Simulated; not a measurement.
# H₂ on a LiMg₃(100) slab cut from the Fm-3m phase: a line through an energy map, part 3 of 4

How does the energy of H₂ on a LiMg₃(100) slab cut from the Fm-3m phase (8 atoms of substrate and one adsorbate in a 1 × 1 cell) vary with height of the H2 axis above the plane of Li7, at distance H9-H10 = 0.919 Å?

DFT LDA, scalar-relativistic, plane waves, PAW. The steps go on from the part before.

**5. Point (0.919 Å, 1.41 Å)**

The input, input.yaml:

```yaml
crystal:
  lattice:
    - [4.8660176781, 0.0, 0.0]
    - [0.0, 4.8660176781, 0.0]
    - [0.0, 0.0, 23.2191483141]
  atoms:
    - { symbol: Mg, position: [0.5, 0.0, 0.1722716073] }
    - { symbol: Mg, position: [0.0, 0.5, 0.1722716073] }
    - { symbol: Li, position: [0.0, 0.0, 0.2463654985] }
    - { symbol: Mg, position: [0.5, 0.5, 0.2463654985] }
    - { symbol: Mg, position: [0.0, 0.5, 0.3211712586] }
    - { symbol: Mg, position: [0.5, 0.0, 0.3211712586] }
    - { symbol: Li, position: [0.5, 0.5, 0.3970493745] }
    - { symbol: Mg, position: [0.0, 0.0, 0.3956393742] }
    - { symbol: H, position: [0.25, 0.6555695991, 0.4577751161] }
    - { symbol: H, position: [0.25, 0.8444304009, 0.4577751161] }
basis:
  ecutwfc: 420
kpoints:
  mp_grid: { grid: [6, 6, 1] }
hamiltonian:
  xc: lda
scf:
  occupations: { method: gaussian, width: 0.1 }
output:
  forces: true
  eigenvalues: true
efield:
  axis: 3
  dipole_correction: true
  ramp_width: 0.04
```

Run with:

```
dft run input.yaml --threads 1 --pin off --max-ram 3072MiB --backend cpu --events-out ev --progress --plain --runs-dir out
```

Standard output:

```text
Warning: RAYON_NUM_THREADS=1 ignored (pool sized by the plan → 1); use --threads N
Engine: dft, aarch64-unknown-linux-gnu
Pseudopotentials: kind: paw
Pseudopotential: Mg, paw, valence charge 10, recommended cutoff 420 eV (normal), Mg.paw
Pseudopotential: Li, paw, valence charge 3, recommended cutoff 420 eV (normal), Li.paw
Pseudopotential: H, paw, valence charge 1, recommended cutoff 420 eV (normal), H.paw
Functional definition: SPW92
  exchange = slater_x
  correlation = pw_c
Crystal: 10 atoms, lattice volume = 549.786 Å³
Basis set: ecut = 420 eV, 10769 PW (Γ)
Bands: 44, of which v1, the nominal top of the filled ones, is band 34 counted from 1 (33 counted from 0)
Symmetry: 1 space group operations
Space group: P1 (ITA 1), of the structure as read, at distance tolerance 8.2e-5 Å
k-points: 20 of 36 (time reversal used)
Non-local potential: Mg, projectors of the file, l = 0: 3, l = 1: 2, l = 2: 1
Non-local potential: Li, projectors of the file, l = 0: 3, l = 1: 2, l = 2: 1
Non-local potential: H, projectors of the file, l = 0: 2, l = 1: 1
PAW form: soft (Blöchl's): semilocal exchange-correlation on the pseudo side does not see the compensation charge
PAW frozen core: Mg, regenerated for the run's functional, and the local potential with it (the file was generated under x = pbe(κ = 0.804, μ = 0.2195149727645171), c = pbe(β = 0.06672455060314922))
PAW one-centre angular grid: Mg, 110 points (default); XC on 64 Gauss nodes
PAW one-centre angular grid: Li, 110 points (default); XC on 64 Gauss nodes
PAW one-centre angular grid: H, 110 points (default); XC on 64 Gauss nodes
Initial density: superposition of atomic densities (neutral atoms: chi_scale 0, normalization atom), corrected by the library's trained network
Initial wavefunctions: pseudopotential atomic-orbital guess
Functional: x = slater, c = lda
SCF iter   1: F=—  HF=-11841.551217 eV  |F-HF|=—  |Δ(HF+E_count)|=         —  Δρ=4.57e-3  dr2=2.15e-1  ethr=1.77e-3  p=0.028 e·Å  D=9.25e-3 V/Å  ΔV_dip=-0.21 eV  dr2_dipole=6.91e-4  V_vac-E_F(+/−)=3.44/3.65 eV  ⟨swp⟩=13.0  Hψ=4989  notcnv=0  defer=5
efield: sawtooth ramp at fractional position 0.7950 (placed from the atoms, in the widest stretch of the axis that holds none; the zero of the levels goes with the place), width 0.0400; the density the first Hamiltonian is built on has a dipole p = 0.028 e·Å; the dipole correction subtracts the counter field D = 9.25e-3 V/Å, which shifts the + side's vacuum level by -0.21 eV against the − side's; the planar-averaged density in the ramp window peaks in size at 1.9e-5 e/Å³
preconditioner: auto → LDOS  [metal: Δε(μ)=0.025 eV  Ē_g=5.150 eV  σ=0.100 eV  W_gap=0.14  n_scr=78 (ndim 8)  ℏωp=6.3 eV  f_vac=0.584  D(μ)=4.75/eV (n_scr^D=8)  β→1.0]
SCF iter   2: F=—  HF=-11841.481835 eV  |F-HF|=—  |Δ(HF+E_count)|=   6.94e-2  Δρ=2.05e-3  dr2=1.61e-2  ethr=3.17e-4  p=0.023 e·Å  D=7.52e-3 V/Å  ΔV_dip=-0.17 eV  dr2_dipole=5.15e-4  V_vac-E_F(+/−)=3.37/3.54 eV  ⟨swp⟩=2.1  Hψ=1743  notcnv=0  defer=59
SCF iter   3: F=—  HF=-11841.474073 eV  |F-HF|=—  |Δ(HF+E_count)|=   7.76e-3  Δρ=6.19e-4  dr2=3.01e-3  ethr=2.37e-5  p=0.022 e·Å  D=7.31e-3 V/Å  ΔV_dip=-0.17 eV  dr2_dipole=2.43e-4  V_vac-E_F(+/−)=3.35/3.52 eV  ⟨swp⟩=2.0  Hψ=1579  notcnv=0  defer=59
SCF iter   4: F=—  HF=-11841.473757 eV  |F-HF|=—  |Δ(HF+E_count)|=   3.15e-4  Δρ=1.79e-4  dr2=3.75e-4  ethr=4.43e-6  p=0.021 e·Å  D=6.93e-3 V/Å  ΔV_dip=-0.16 eV  dr2_dipole=2.05e-5  V_vac-E_F(+/−)=3.35/3.52 eV  ⟨swp⟩=2.0  Hψ=1296  notcnv=0  defer=59
SCF iter   5: F=—  HF=-11841.473727 eV  |F-HF|=—  |Δ(HF+E_count)|=   3.04e-5  Δρ=3.05e-5  dr2=1.71e-5  ethr=5.51e-7  p=0.021 e·Å  D=6.76e-3 V/Å  ΔV_dip=-0.16 eV  dr2_dipole=1.37e-6  V_vac-E_F(+/−)=3.35/3.51 eV  ⟨swp⟩=2.9  Hψ=1381  notcnv=0  defer=59
SCF iter   6: F=—  HF=-11841.473746 eV  |F-HF|=—  |Δ(HF+E_count)|=   1.96e-5  Δρ=7.06e-6  dr2=8.47e-7  ethr=2.51e-8  p=0.021 e·Å  D=6.75e-3 V/Å  ΔV_dip=-0.16 eV  dr2_dipole=1.75e-7  V_vac-E_F(+/−)=3.35/3.51 eV  ⟨swp⟩=2.0  Hψ=989  notcnv=0  defer=59
SCF iter   7: F=-11841.473747 eV  HF=-11841.473747 eV  |F-HF|=2.86e-8  |Δ(HF+E_count)|=   2.47e-7  Δρ=1.71e-6  dr2=2.22e-8  ethr=1.47e-10  p=0.020 e·Å  D=6.74e-3 V/Å  ΔV_dip=-0.16 eV  dr2_dipole=5.31e-10  V_vac-E_F(+/−)=3.35/3.51 eV  ⟨swp⟩=16.4  Hψ=4239  notcnv=0
SCF 1 converged in 7 iterations: F = -11841.473747 eV  dr2 = 2.22e-8
SCF converged after 7 iterations
Free energy (F): -11841.473747 eV
Harris-Foulkes:  -11841.473747 eV  (|F-HF|=2.86e-8)
Internal energy: -11841.452811 eV  (E = F + TS)
E sigma→0 (E₀):  -11841.463279 eV
Entropy (-TS):   -0.020936 eV (-2.094 meV/atom)
Fermi energy:    -0.750897 eV
Dipole field:    D = 0.006758 V/Å  (p = 0.020532 e·Å, saw-weighted, corrected)
Work function:   Φ+ = 3.3535 eV   Φ− = 3.5105 eV
Levels:          The Fermi level and band energies are counted from a zero that moves with the ramp; work functions are not
--- Per-component energies (eV) ---
  E_band       = -2729.968086
  E_kinetic    = 516.237304
  E_local      = -43313.470083  (includes V_loc(G=0)·N_el)
  E_nonlocal   = 517.479699
  E_hartree    = 20006.155939
  E_xc         = -203.018548
  E_vxc        = -264.055982  (∫ρ·V_xc dr)
  E_paw        = -1666.773608  (= ΣΔE_a)
  E_vpaw       = -198.831251  (= ΣTr[D̂ρ^β])
  E_aug_tail   = -0.002155  (compensation charges beyond the density's cutoff)
  E_efield     = 0.000069  (sawtooth field / dipole correction)
  E_vefield    = 0.358977  (∫n·V_field dr)
  E_ewald      = 12301.035697
  E_core_change = 0.902876  (= ΣΔE_core)
  E_smearing   = -0.020936  (= −TS)
  E_closure    = -0.000000  (closes the sum)
  Σ components = -11841.473747   (vs F -11841.473747, Δ=0.00e0)
--- Forces (eV/Å), atoms counted from 1 ---
  atom   1  Mg     0.01646340    -0.01815230     0.04292054
  atom   2  Mg    -0.01112063     0.01100611     0.02510947
  atom   3  Li     0.00791650     0.01048539    -0.11745763
  atom   4  Mg     0.01293364    -0.01153348    -0.03712608
  atom   5  Mg    -0.01973893     0.02204023    -0.02010881
  atom   6  Mg     0.01869117    -0.01263369    -0.03800304
  atom   7  Li     0.02938229    -0.03069136    -0.02827441
  atom   8  Mg    -0.18965360     0.25264891    -0.22227385
  atom   9  H     -0.27314891     1.57854208     0.17989882
  atom  10  H      0.40825627    -1.80166678     0.21533700
  max |Σ_I F_I| component: 4.51e-5 eV/Å
--- Band table (eV; the first three rows and the last of 20) ---
  k-point 0: bands = ["-76.4671", "-76.4467", "-76.4058", "-75.9521", "-75.9333", "-75.8862", "-46.8372", "-46.1513", "-43.9220", "-43.9013", "-43.8807", "-43.8767", "-43.8626", "-43.8599", "-43.8558", "-43.8300", "-43.8064", "-43.3825", "-43.3802", "-43.3761", "-43.3665", "-43.3603", "-43.3534", "-43.3169", "-43.3097", "-43.3075", "-8.7535", "-6.7058", "-5.1418", "-2.6750", "-1.3371", "-1.3341", "-0.6161", "-0.5136", "0.1220", "0.1646", "0.3720", "0.6698", "1.2021", "1.4681", "1.6937", "2.2512", "2.3161", "2.5967"]
  k-point 1: bands = ["-76.4671", "-76.4467", "-76.4058", "-75.9521", "-75.9333", "-75.8862", "-46.8372", "-46.1513", "-43.9220", "-43.9013", "-43.8806", "-43.8766", "-43.8626", "-43.8601", "-43.8559", "-43.8300", "-43.8064", "-43.3826", "-43.3800", "-43.3760", "-43.3666", "-43.3605", "-43.3535", "-43.3166", "-43.3098", "-43.3076", "-8.7207", "-6.5487", "-4.9908", "-2.8405", "-2.3419", "-1.2712", "-1.1703", "-0.3902", "0.0379", "0.2604", "0.5316", "1.1789", "1.4761", "1.7643", "1.8511", "2.3692", "2.6343", "2.7250"]
  k-point 2: bands = ["-76.4671", "-76.4467", "-76.4058", "-75.9521", "-75.9333", "-75.8862", "-46.8372", "-46.1513", "-43.9220", "-43.9013", "-43.8804", "-43.8763", "-43.8627", "-43.8603", "-43.8562", "-43.8300", "-43.8064", "-43.3827", "-43.3797", "-43.3757", "-43.3667", "-43.3608", "-43.3537", "-43.3161", "-43.3100", "-43.3077", "-8.6530", "-6.0843", "-4.6123", "-3.9894", "-2.6967", "-2.0249", "-0.8881", "-0.6801", "0.1424", "0.4503", "0.7227", "1.0463", "1.2989", "1.6799", "2.1574", "2.3593", "2.6491", "2.9757"]
  k-point 19: bands = ["-76.4671", "-76.4467", "-76.4058", "-75.9521", "-75.9333", "-75.8862", "-46.8372", "-46.1513", "-43.9220", "-43.9014", "-43.8809", "-43.8769", "-43.8628", "-43.8597", "-43.8556", "-43.8300", "-43.8064", "-43.3829", "-43.3805", "-43.3765", "-43.3669", "-43.3591", "-43.3538", "-43.3148", "-43.3103", "-43.3084", "-8.5421", "-4.0527", "-4.0139", "-3.9059", "-3.4489", "-2.5452", "-2.2924", "-1.9959", "-1.8194", "-0.7871", "-0.3676", "-0.1492", "0.9286", "1.3778", "1.9446", "2.1681", "3.1118", "3.4813"]
```

It took 37 s on 1 thread of Arm Neoverse V1, shared host; peak memory 0.66 GiB.

This gives work function 3.35 eV (top face), 3.51 eV (bottom face); dipole along +c 0.021 e·Å per cell.

**6. Grid point (0.919 Å, 1.73 Å)**

input.yaml, as its differences from that of step 5:

```diff
@@ -14,4 +14,4 @@
     - { symbol: Mg, position: [0.0, 0.0, 0.3956393742] }
-    - { symbol: H, position: [0.25, 0.6555695991, 0.4577751161] }
-    - { symbol: H, position: [0.25, 0.8444304009, 0.4577751161] }
+    - { symbol: H, position: [0.25, 0.6555695991, 0.4715568446] }
+    - { symbol: H, position: [0.25, 0.8444304009, 0.4715568446] }
 basis:
```

Run with:

```
dft run input.yaml --threads 1 --pin off --max-ram 3072MiB --backend cpu --events-out ev --progress --plain --runs-dir out
```

Standard output (excerpt; [...] marks lines left out):

```text
[...]
SCF converged after 7 iterations
Free energy (F): -11841.547742 eV
[...]
E sigma→0 (E₀):  -11841.538236 eV
Entropy (-TS):   -0.019012 eV (-1.901 meV/atom)
Fermi energy:    -0.682750 eV
Dipole field:    D = 0.006523 V/Å  (p = 0.019819 e·Å, saw-weighted, corrected)
Work function:   Φ+ = 3.2724 eV   Φ− = 3.4238 eV
[...]
  atom   2  Mg    -0.00342098     0.02137523     0.05336467
  atom   3  Li     0.00282653     0.01085771    -0.13203963
  atom   4  Mg     0.00730774    -0.00371755    -0.02772188
  atom   5  Mg    -0.00380800     0.03663476     0.00481859
  atom   6  Mg    -0.00179076    -0.02465761    -0.00911849
  atom   7  Li    -0.02086651    -0.00188943     0.02698926
  atom   8  Mg    -0.04273583     0.13587504    -0.08933255
[...]
--- Band table (eV; the first three rows and the last of 20) ---
[...]
```

It took 38 s on 1 thread of Arm Neoverse V1, shared host; peak memory 0.66 GiB.

Read from this run: work function 3.27 eV (top face), 3.42 eV (bottom face); dipole along +c 0.020 e·Å per cell.

**7. Grid point (0.919 Å, 2.05 Å)**

input.yaml, as its differences from that of step 6:

```diff
@@ -14,4 +14,4 @@
     - { symbol: Mg, position: [0.0, 0.0, 0.3956393742] }
-    - { symbol: H, position: [0.25, 0.6555695991, 0.4715568446] }
-    - { symbol: H, position: [0.25, 0.8444304009, 0.4715568446] }
+    - { symbol: H, position: [0.25, 0.6555695991, 0.4853385732] }
+    - { symbol: H, position: [0.25, 0.8444304009, 0.4853385732] }
 basis:
```

Run with:

```
dft run input.yaml --threads 1 --pin off --max-ram 3072MiB --backend cpu --events-out ev --progress --plain --runs-dir out
```

Standard output:

```text
Warning: RAYON_NUM_THREADS=1 ignored (pool sized by the plan → 1); use --threads N
[... 8 set-up lines as earlier in the session ...]
Crystal: 10 atoms, lattice volume = 549.786 Å³
Basis set: ecut = 420 eV, 10769 PW (Γ)
Bands: 44, of which v1, the nominal top of the filled ones, is band 34 counted from 1 (33 counted from 0)
[... 2 set-up lines as earlier in the session ...]
k-points: 20 of 36 (time reversal used)
[... 11 set-up lines as earlier in the session ...]
SCF iter   1: F=—  HF=-11841.677744 eV  |F-HF|=—  |Δ(HF+E_count)|=         —  Δρ=4.60e-3  dr2=4.73e-1  ethr=1.77e-3  p=-0.030 e·Å  D=-9.89e-3 V/Å  ΔV_dip=0.23 eV  dr2_dipole=7.01e-2  V_vac-E_F(+/−)=3.77/3.54 eV  ⟨swp⟩=12.9  Hψ=4997  notcnv=0  defer=3
efield: sawtooth ramp at fractional position 0.8088 (placed from the atoms, in the widest stretch of the axis that holds none; the zero of the levels goes with the place), width 0.0400; the density the first Hamiltonian is built on has a dipole p = -0.030 e·Å; the dipole correction subtracts the counter field D = -9.89e-3 V/Å, which shifts the + side's vacuum level by +0.23 eV against the − side's; the planar-averaged density in the ramp window peaks in size at 2.8e-5 e/Å³
preconditioner: auto → LDOS  [metal: Δε(μ)=0.025 eV  Ē_g=5.056 eV  σ=0.100 eV  W_gap=0.14  n_scr=78 (ndim 8)  ℏωp=6.3 eV  f_vac=0.572  D(μ)=4.19/eV (n_scr^D=8)  β→1.0]
SCF iter   2: F=—  HF=-11841.576386 eV  |F-HF|=—  |Δ(HF+E_count)|=   1.01e-1  Δρ=2.28e-3  dr2=7.51e-2  ethr=6.95e-4  p=0.032 e·Å  D=1.04e-2 V/Å  ΔV_dip=-0.24 eV  dr2_dipole=1.41e-2  V_vac-E_F(+/−)=3.13/3.37 eV  ⟨swp⟩=3.9  Hψ=1924  notcnv=0  defer=61
SCF iter   3: F=—  HF=-11841.561785 eV  |F-HF|=—  |Δ(HF+E_count)|=   1.46e-2  Δρ=4.32e-4  dr2=3.24e-3  ethr=1.10e-4  p=0.018 e·Å  D=6.06e-3 V/Å  ΔV_dip=-0.14 eV  dr2_dipole=6.88e-7  V_vac-E_F(+/−)=3.25/3.39 eV  ⟨swp⟩=3.0  Hψ=1795  notcnv=0  defer=52
SCF iter   4: F=—  HF=-11841.561362 eV  |F-HF|=—  |Δ(HF+E_count)|=   4.22e-4  Δρ=1.49e-4  dr2=3.58e-4  ethr=4.77e-6  p=0.024 e·Å  D=7.81e-3 V/Å  ΔV_dip=-0.18 eV  dr2_dipole=5.63e-5  V_vac-E_F(+/−)=3.19/3.37 eV  ⟨swp⟩=2.0  Hψ=986  notcnv=0  defer=52
SCF iter   5: F=—  HF=-11841.561322 eV  |F-HF|=—  |Δ(HF+E_count)|=   4.08e-5  Δρ=3.29e-5  dr2=4.36e-5  ethr=5.26e-7  p=0.024 e·Å  D=7.91e-3 V/Å  ΔV_dip=-0.18 eV  dr2_dipole=9.93e-6  V_vac-E_F(+/−)=3.18/3.36 eV  ⟨swp⟩=3.0  Hψ=1471  notcnv=0  defer=52
SCF iter   6: F=—  HF=-11841.561338 eV  |F-HF|=—  |Δ(HF+E_count)|=   1.68e-5  Δρ=1.12e-5  dr2=1.01e-6  ethr=6.41e-8  p=0.024 e·Å  D=7.87e-3 V/Å  ΔV_dip=-0.18 eV  dr2_dipole=1.98e-7  V_vac-E_F(+/−)=3.18/3.36 eV  ⟨swp⟩=1.7  Hψ=869  notcnv=0  defer=53
SCF iter   7: F=-11841.561338 eV  HF=-11841.561338 eV  |F-HF|=5.43e-9  |Δ(HF+E_count)|=   1.60e-7  Δρ=2.18e-6  dr2=8.11e-8  ethr=1.47e-10  p=0.024 e·Å  D=7.89e-3 V/Å  ΔV_dip=-0.18 eV  dr2_dipole=1.93e-8  V_vac-E_F(+/−)=3.18/3.36 eV  ⟨swp⟩=17.3  Hψ=4397  notcnv=0
SCF 1 converged in 7 iterations: F = -11841.561338 eV  dr2 = 8.11e-8
SCF converged after 7 iterations
Free energy (F): -11841.561338 eV
Harris-Foulkes:  -11841.561338 eV  (|F-HF|=5.43e-9)
Internal energy: -11841.539328 eV  (E = F + TS)
E sigma→0 (E₀):  -11841.550333 eV
Entropy (-TS):   -0.022011 eV (-2.201 meV/atom)
Fermi energy:    -0.620067 eV
Dipole field:    D = 0.008007 V/Å  (p = 0.024329 e·Å, saw-weighted, corrected)
Work function:   Φ+ = 3.1800 eV   Φ− = 3.3659 eV
Levels:          The Fermi level and band energies are counted from a zero that moves with the ramp; work functions are not
--- Per-component energies (eV) ---
  E_band       = -2723.622078
  E_kinetic    = 514.914763
  E_local      = -42929.629898  (includes V_loc(G=0)·N_el)
  E_nonlocal   = 517.424733
  E_hartree    = 19817.636045
  E_xc         = -202.340572
  E_vxc        = -263.168347  (∫ρ·V_xc dr)
  E_paw        = -1666.831890  (= ΣΔE_a)
  E_vpaw       = -198.981236  (= ΣTr[D̂ρ^β])
  E_aug_tail   = -0.002124  (compensation charges beyond the density's cutoff)
  E_efield     = 0.000097  (sawtooth field / dipole correction)
  E_vefield    = 0.589372  (∫n·V_field dr)
  E_ewald      = 12106.386641
  E_core_change = 0.902876  (= ΣΔE_core)
  E_smearing   = -0.022011  (= −TS)
  E_closure    = -0.000000  (closes the sum)
  Σ components = -11841.561338   (vs F -11841.561338, Δ=0.00e0)
--- Forces (eV/Å), atoms counted from 1 ---
  atom   1  Mg     0.00263883    -0.02481736     0.08757788
  atom   2  Mg    -0.00061133     0.02245672     0.07620591
  atom   3  Li     0.00099560     0.00776249    -0.13906128
  atom   4  Mg     0.00269694     0.00197163    -0.01938831
  atom   5  Mg     0.00436216     0.03838610     0.01956292
  atom   6  Mg    -0.01005446    -0.02722703     0.01150523
  atom   7  Li    -0.01897331     0.00127553     0.01761624
  atom   8  Mg    -0.00973182     0.08277673    -0.05772068
  atom   9  H     -0.07333404     2.42327201     0.06187714
  atom  10  H      0.10200982    -2.52581723    -0.05818682
  max |Σ_I F_I| component: 3.96e-5 eV/Å
--- Band table (eV; the first three rows and the last of 20) ---
  k-point 0: bands = ["-76.4051", "-76.3847", "-76.3253", "-75.8566", "-75.8399", "-75.8121", "-46.8467", "-46.0279", "-43.8627", "-43.8416", "-43.8168", "-43.8142", "-43.7961", "-43.7932", "-43.7842", "-43.7408", "-43.7310", "-43.2875", "-43.2846", "-43.2810", "-43.2709", "-43.2682", "-43.2616", "-43.2409", "-43.2348", "-43.2330", "-7.9340", "-6.6581", "-5.1589", "-2.8069", "-1.2470", "-1.2459", "-0.5883", "-0.5112", "0.2078", "0.2141", "0.4143", "1.1126", "1.3429", "1.6147", "1.9120", "2.1047", "2.4043", "2.5523"]
  k-point 1: bands = ["-76.4051", "-76.3847", "-76.3253", "-75.8566", "-75.8399", "-75.8121", "-46.8467", "-46.0279", "-43.8627", "-43.8416", "-43.8167", "-43.8141", "-43.7962", "-43.7934", "-43.7842", "-43.7408", "-43.7310", "-43.2877", "-43.2844", "-43.2808", "-43.2709", "-43.2685", "-43.2617", "-43.2406", "-43.2350", "-43.2331", "-7.9023", "-6.4989", "-5.0040", "-2.8404", "-2.3606", "-1.1375", "-1.0836", "-0.4556", "0.1402", "0.3723", "0.6317", "1.2823", "1.5406", "1.8964", "2.0464", "2.2623", "2.6978", "2.7971"]
  k-point 2: bands = ["-76.4051", "-76.3847", "-76.3253", "-75.8566", "-75.8399", "-75.8121", "-46.8467", "-46.0279", "-43.8627", "-43.8416", "-43.8165", "-43.8138", "-43.7965", "-43.7936", "-43.7843", "-43.7408", "-43.7310", "-43.2880", "-43.2839", "-43.2804", "-43.2710", "-43.2689", "-43.2620", "-43.2399", "-43.2354", "-43.2331", "-7.8374", "-6.0268", "-4.6080", "-3.9139", "-2.6059", "-2.0815", "-0.6950", "-0.5958", "0.0220", "0.5002", "0.8283", "1.0251", "1.3724", "1.7665", "2.1842", "2.5042", "2.7879", "2.8550"]
  k-point 19: bands = ["-76.4051", "-76.3847", "-76.3253", "-75.8566", "-75.8398", "-75.8122", "-46.8467", "-46.0279", "-43.8628", "-43.8417", "-43.8170", "-43.8143", "-43.7959", "-43.7931", "-43.7844", "-43.7408", "-43.7309", "-43.2882", "-43.2851", "-43.2813", "-43.2719", "-43.2662", "-43.2619", "-43.2380", "-43.2357", "-43.2344", "-7.7370", "-3.9572", "-3.9435", "-3.8248", "-3.3834", "-2.3945", "-2.3055", "-1.9187", "-1.7619", "-0.5168", "-0.2713", "-0.1574", "0.7910", "1.3415", "1.9864", "2.1744", "2.7618", "3.2172"]
```

Wall time 38 s (1 thread of Arm Neoverse V1, shared host); peak memory 0.66 GiB.

From the log: work function 3.18 eV (top face), 3.37 eV (bottom face); dipole along +c 0.024 e·Å per cell.

(Part 3 of 4 ends here.)
